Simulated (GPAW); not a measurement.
# In3Cu (Pm-3m) in GPAW: equation of state

Aim: energy against volume of In3Cu in PBEsol, for its equilibrium volume and stiffness.

Everything below comes from runs of GPAW 26.7.0. Logs are shortened: lines on timing, memory, paths and dates and some standing lists are left out, and cuts for length are marked. The log counts tension as positive stress, the text compression.

## (1) The structure

Symmetry: Pm-3m, No. 221, cubic system. The conventional cell has a = 4.483 Å, b = 4.483 Å, c = 4.483 Å, α = 90.00°, β = 90.00°, γ = 90.00°. In (site symmetry 4/mmm) has 8 In at 3.17 Å and 4 Cu at 3.17 Å as nearest neighbours. Around Cu (site symmetry m-3m) lie 12 In at 3.17 Å.

The cell comes from a database or a generator and needn't be the stable form of this composition.

## (2) Equation of state, PBEsol

Contents of run.py:

```python
from ase import Atoms
from ase.eos import EquationOfState
from ase.io import Trajectory
from ase.units import GPa
from gpaw import GPAW, PW, setup_paths

setup_paths.insert(0, '.')

atoms = Atoms(['In', 'In', 'In', 'Cu'],
              cell=[[4.482767, 0.0, 0.0],
                    [0.0, 4.482767, 0.0],
                    [0.0, 0.0, 4.482767]],
              scaled_positions=[[0.5, 0.5, 0.0],
                                [0.5, 0.0, 0.5],
                                [0.0, 0.5, 0.5],
                                [0.0, 0.0, 0.0]],
              pbc=True)

traj = Trajectory('eos.traj', 'w')
volumes, energies = [], []
for x in [0.94, 0.96, 0.98, 1.0, 1.02, 1.04, 1.06]:
    a = atoms.copy()
    a.set_cell(atoms.cell * x**(1 / 3), scale_atoms=True)
    calc = GPAW(mode=PW(600),
                xc='PBEsol',
                kpts={'size': (6, 6, 6), 'gamma': True},
                occupations={'name': 'fermi-dirac', 'width': 0.05},
                nbands=41,
                convergence={'density': 1e-05, 'energy': 1e-05},
                maxiter=150,
                txt=f'eos-{x:.2f}.txt')
    a.calc = calc
    energies.append(a.get_potential_energy(force_consistent=True))
    volumes.append(a.get_volume())
    p = -a.get_stress()[:3].mean() / GPa
    calc.write(f'eos-{x:.2f}.gpw')
    traj.write(a)
    print(f'{x:.2f} {volumes[-1]:10.4f} A^3 {energies[-1]:14.6f} eV {p:9.3f} GPa', flush=True)

v0, e0, B = EquationOfState(volumes, energies, eos='birchmurnaghan').fit()
print(f'V0 = {v0:.4f} A^3, E0 = {e0:.6f} eV, B0 = {B / GPa:.2f} GPa')
```

Potentials or basis: PAW data sets generated in the run's folder for this functional, pw.

Command:

```console
gpaw-setup -f PBEsol Cu In
OMP_NUM_THREADS=1 python run.py
```

Log:

```text
__  _  _
 | _ |_)|_||  |
 |__||  | ||/\| - 26.7.0

Input parameters:
  mode=PW(ecut=600.0),
  convergence={'density': 1e-05, 'energy': 1e-05},
  kpts=MonkhorstPack(size=(6, 6, 6), gamma=True),
  maxiter=150,
  nbands=41,
  occupations=Occupations(name='fermi-dirac', width=0.05),
  xc=XC(name='PBEsol')

Diagonalizing LCAO Hamiltonian
Converting LCAO to pw mode
    .----------.
   /|          |
  / |          |
 *  |          |
 | In          |
 |  .--In------.
 | /    In    /
 |/          /
 Cu---------*

Atoms  # Å, Bohr magnetons
|   | symbol |        x |        y |        z |    initial magnetic moments |
|---|--------|----------|----------|----------|-----------------------------|
| 0 |     In | 2.195628 | 2.195628 | 0.000000 | ( 0.0000,  0.0000,  0.0000) |
| 1 |     In | 2.195628 | 0.000000 | 2.195628 | ( 0.0000,  0.0000,  0.0000) |
| 2 |     In | 0.000000 | 2.195628 | 2.195628 | ( 0.0000,  0.0000,  0.0000) |
| 3 |     Cu | 0.000000 | 0.000000 | 0.000000 | ( 0.0000,  0.0000,  0.0000) |

Unit cell  # Å
| periodic |        x |        y |        z |  lengths |    angles |
|----------|----------|----------|----------|----------|-----------|
|      yes | 4.391256 | 0.000000 | 0.000000 | 4.391256 | 90.000000 |
|      yes | 0.000000 | 4.391256 | 0.000000 | 4.391256 | 90.000000 |
|      yes | 0.000000 | 0.000000 | 4.391256 | 4.391256 | 90.000000 |

Number of symmetries: 48
Symmetry operations  # r_c * U_cc + t_c -> r_c
|    | kind |            matrix            |
|----|------|------------------------------|
|  0 |  E   |  1, 0, 0,  0, 1, 0,  0, 0, 1 |
|  1 |  σ   |  1, 0, 0,  0, 1, 0,  0, 0,-1 |
|  2 |  σ   |  1, 0, 0,  0, 0, 1,  0, 1, 0 |
|  3 |  C4  |  1, 0, 0,  0, 0, 1,  0,-1, 0 |
|  4 |  C4  |  1, 0, 0,  0, 0,-1,  0, 1, 0 |
|  5 |  σ   |  1, 0, 0,  0, 0,-1,  0,-1, 0 |
|  6 |  σ   |  1, 0, 0,  0,-1, 0,  0, 0, 1 |
|  7 |  C2  |  1, 0, 0,  0,-1, 0,  0, 0,-1 |
|  8 |  σ   |  0, 1, 0,  1, 0, 0,  0, 0, 1 |
|  9 |  C2  |  0, 1, 0,  1, 0, 0,  0, 0,-1 |
| 10 |  C3  |  0, 1, 0,  0, 0, 1,  1, 0, 0 |
| 11 |  S6  |  0, 1, 0,  0, 0, 1, -1, 0, 0 |
| 12 |  S6  |  0, 1, 0,  0, 0,-1,  1, 0, 0 |
| 13 |  C3  |  0, 1, 0,  0, 0,-1, -1, 0, 0 |
| 14 |  C4  |  0, 1, 0, -1, 0, 0,  0, 0, 1 |
| 15 |  S4  |  0, 1, 0, -1, 0, 0,  0, 0,-1 |
| 16 |  C3  |  0, 0, 1,  1, 0, 0,  0, 1, 0 |
| 17 |  S6  |  0, 0, 1,  1, 0, 0,  0,-1, 0 |
| 18 |  σ   |  0, 0, 1,  0, 1, 0,  1, 0, 0 |
| 19 |  C4  |  0, 0, 1,  0, 1, 0, -1, 0, 0 |
| 20 |  C2  |  0, 0, 1,  0,-1, 0,  1, 0, 0 |
| 21 |  S4  |  0, 0, 1,  0,-1, 0, -1, 0, 0 |
| 22 |  S6  |  0, 0, 1, -1, 0, 0,  0, 1, 0 |
| 23 |  C3  |  0, 0, 1, -1, 0, 0,  0,-1, 0 |
| 24 |  S6  |  0, 0,-1,  1, 0, 0,  0, 1, 0 |
| 25 |  C3  |  0, 0,-1,  1, 0, 0,  0,-1, 0 |
| 26 |  C4  |  0, 0,-1,  0, 1, 0,  1, 0, 0 |
| 27 |  σ   |  0, 0,-1,  0, 1, 0, -1, 0, 0 |
| 28 |  S4  |  0, 0,-1,  0,-1, 0,  1, 0, 0 |
| 29 |  C2  |  0, 0,-1,  0,-1, 0, -1, 0, 0 |
| 30 |  C3  |  0, 0,-1, -1, 0, 0,  0, 1, 0 |
| 31 |  S6  |  0, 0,-1, -1, 0, 0,  0,-1, 0 |
| 32 |  C4  |  0,-1, 0,  1, 0, 0,  0, 0, 1 |
| 33 |  S4  |  0,-1, 0,  1, 0, 0,  0, 0,-1 |
| 34 |  S6  |  0,-1, 0,  0, 0, 1,  1, 0, 0 |
| 35 |  C3  |  0,-1, 0,  0, 0, 1, -1, 0, 0 |
| 36 |  C3  |  0,-1, 0,  0, 0,-1,  1, 0, 0 |
| 37 |  S6  |  0,-1, 0,  0, 0,-1, -1, 0, 0 |
| 38 |  σ   |  0,-1, 0, -1, 0, 0,  0, 0, 1 |
| 39 |  C2  |  0,-1, 0, -1, 0, 0,  0, 0,-1 |
| 40 |  σ   | -1, 0, 0,  0, 1, 0,  0, 0, 1 |
[... 67 lines left out ...]
      core: 2.48  # [Å]
    projectors
    | kind |    occ | energy [eV] | rcut [Å] |
    |------|--------|-------------|----------|
    |   5s |  2.000 |      -8.248 |    1.185 |
    |   5p |  1.000 |      -2.521 |    1.244 |
    |   4d | 10.000 |     -18.596 |    1.148 |
    |    s |        |      18.964 |    1.185 |
    |    p |        |      24.691 |    1.244 |
    |    d |        |       8.615 |    1.148 |

    Using partial waves for In as LCAO basis

  Cu:
    name:    Copper
    Z:       29.0
    valence: 11
    core:    18
    charge:  0.0  # [|e|]
    compensation charges:
      type: gauss
      rc: 0.33  # [Å]
      lmax: 2
    cutoffs:
      filter: 2.06  # [Å]
      core: 2.43  # [Å]
    projectors
    | kind |    occ | energy [eV] | rcut [Å] |
    |------|--------|-------------|----------|
    |   4s |  1.000 |      -4.607 |    1.164 |
    |   4p |  0.000 |      -0.637 |    1.164 |
    |   3d | 10.000 |      -5.060 |    1.058 |
    |    s |        |      22.604 |    1.164 |
    |    p |        |      26.574 |    1.164 |
    |    d |        |      22.151 |    1.058 |

    Using partial waves for Cu as LCAO basis

Reference energy: -524692.308158  # eV

eigensolver:
  PPCG
  Converge bands: occupied
  niter=2

density mixing:
  MSR1-Mixer
  Pratt-step length: 0.05
  Maximum mixing coefficient: 0.75
  Old densities: 10
  SVD Regularization: 0.005
  Good broyden scale: 1.0
  Trust region scale: 1.0
  Backstep threshold: 4.0
  History deletion threshold: 6.0
  Fourier metric: weight=20.0, sigma=0.015

occupation numbers:
  Fermi-Dirac:
    width: 0.0500  # eV

poisson solver:
  ecut: 4800.0  # eV

xc functional:
  name: PBEsol with 2 nearest neighbor stencil

convergence criteria:
- Maximum integral of absolute [dens]ity change: 1e-05 electrons / valence electron
- Maximum [total energy] change in last 3 cyles: 1e-05 eV / valence electron
- Maximum integral of absolute [eigenst]ate change: 4e-08 eV^2 / valence electron
maximum number of iterations: 150

SCF iterations
|iter     | |      energy | eigst |  dens |
|---------|-|-------------|-------|-------|
|iter:   1| |  -14.265601 | +0.10 |       |
|iter:   2| |  -13.641691 | -1.76 | -1.25 |
|iter:   3| |  -13.300014 | -2.16 | -1.38 |
|iter:   4| |  -13.210418 | -2.53 | -1.60 |
|iter:   5| |  -13.194774 | -3.35 | -1.92 |
|iter:   6| |  -13.189848 | -3.58 | -2.20 |
|iter:   7| |  -13.189424 | -5.14 | -3.04 |
|iter:   8| |  -13.189351c| -5.64 | -3.55 |
|iter:   9| |  -13.189354c| -6.99 | -4.15 |
|iter:  10| |  -13.189354c| -7.24 | -4.40 |
|iter:  11| |  -13.189354c| -7.92c| -5.05c|

Converged in 11 steps
Energy contributions relative to reference atoms: (reference = -524692.308158)

Energy contributions:
  Kinetic:          24.270704
  Coulomb:         -22.133488
  Zero:              0.500147
  External:          0.000000
  Xc:              -15.817925
  Entropy:          -0.017586
  Spinorbit:         0.000000
  ----------------------------
  Free energy:     -13.198148
  Extrapolated:    -13.189354

dipole moment: (-24.334456, -24.334456, -24.334456)  # |e|*Ang

Fermi level: 7.630
Eigenvalues  # (at kpt = [0.000, 0.000, 0.000])
| band index |      eig [eV] | occ [0-2] |
|------------|---------------|-----------|
|          0 |        -7.250 |     2.000 |
|        ... |               |           |
|         18 |         5.111 |     2.000 |
|         19 |         5.111 |     2.000 |
|         20 |         5.111 |     2.000 |
|         21 |         5.651 |     2.000 |
|         22 |         5.651 |     2.000 |
|         23 |         5.651 |     2.000 |
[... 8 lines left out ...]
|         32 |        13.484 |     0.000 |
|         33 |        17.133 |     0.000 |
|        ... |               |           |
|         40 |        21.223 |     0.000 |

No gap
No difference between direct/indirect transitions

Stress tensor  # eV/Ang^3
|         x |         y |        z |
|-----------|-----------|----------|
|  0.001011 | -0.000000 | 0.000000 |
| -0.000000 |  0.001011 | 0.000000 |
|  0.000000 |  0.000000 | 0.001011 |

# Writing to eos-0.94.gpw (mode='')
```

stdout:

```text
0.94    84.6772 A^3     -13.198148 eV    -0.162 GPa
0.96    86.4788 A^3     -13.190982 eV    -1.288 GPa
0.98    88.2805 A^3     -13.171510 eV    -2.308 GPa
1.00    90.0821 A^3     -13.141339 eV    -3.217 GPa
1.02    91.8837 A^3     -13.101628 eV    -4.014 GPa
1.04    93.6854 A^3     -13.053499 eV    -4.708 GPa
1.06    95.4870 A^3     -12.998070 eV    -5.303 GPa
<dir> UserWarning: The minimum volume of your fit is not in your volumes.  You may not have a minimum in your dataset!
  warnings.warn(
V0 = 84.6074 A^3, E0 = -13.198162 eV, B0 = 58.17 GPa
```

eos-0.96.txt:

```text
SCF iterations
|iter     | |      energy | eigst |  dens |
|---------|-|-------------|-------|-------|
|iter:   1| |  -14.225214 | +0.08 |       |
|iter:   2| |  -13.615753 | -1.78 | -1.25 |
|iter:   3| |  -13.290686 | -2.19 | -1.39 |
[... 35 lines left out ...]
|         21 |         5.471 |     2.000 |
|         22 |         5.471 |     2.000 |
|         23 |         5.471 |     2.000 |
[... 8 lines left out ...]
|         32 |        13.187 |     0.000 |
|         33 |        16.774 |     0.000 |
|        ... |               |           |
|         40 |        20.769 |     0.000 |

No gap
No difference between direct/indirect transitions

Stress tensor  # eV/Ang^3
|         x |         y |        z |
|-----------|-----------|----------|
|  0.008039 | -0.000000 | 0.000000 |
| -0.000000 |  0.008039 | 0.000000 |
|  0.000000 |  0.000000 | 0.008039 |

# Writing to eos-0.96.gpw (mode='')
```

Wall time 6.2 min (1 thread of Arm Neoverse V1, shared host); peak memory 0.39 GiB.

What came out:

* Equilibrium volume: 21.15 Å³/atom (rough: see the caveat)
* Bulk modulus: 58 GPa (rough)

Energy against volume, from the lowest point:
| volume (Å³/atom) | energy (meV/atom) |
| --- | --- |
| 21.169 | 0.00 |
| 21.620 | 1.79 |
| 22.070 | 6.66 |
| 22.521 | 14.20 |
| 22.971 | 24.13 |
| 23.421 | 36.16 |
| 23.872 | 50.02 |

Caveat: with these Cu and Au data sets, volumes or pressures lay over 1.5 % or 2 GPa off other programs in two to four cells of ten; the minimum lies near or beyond the end of the volumes run.
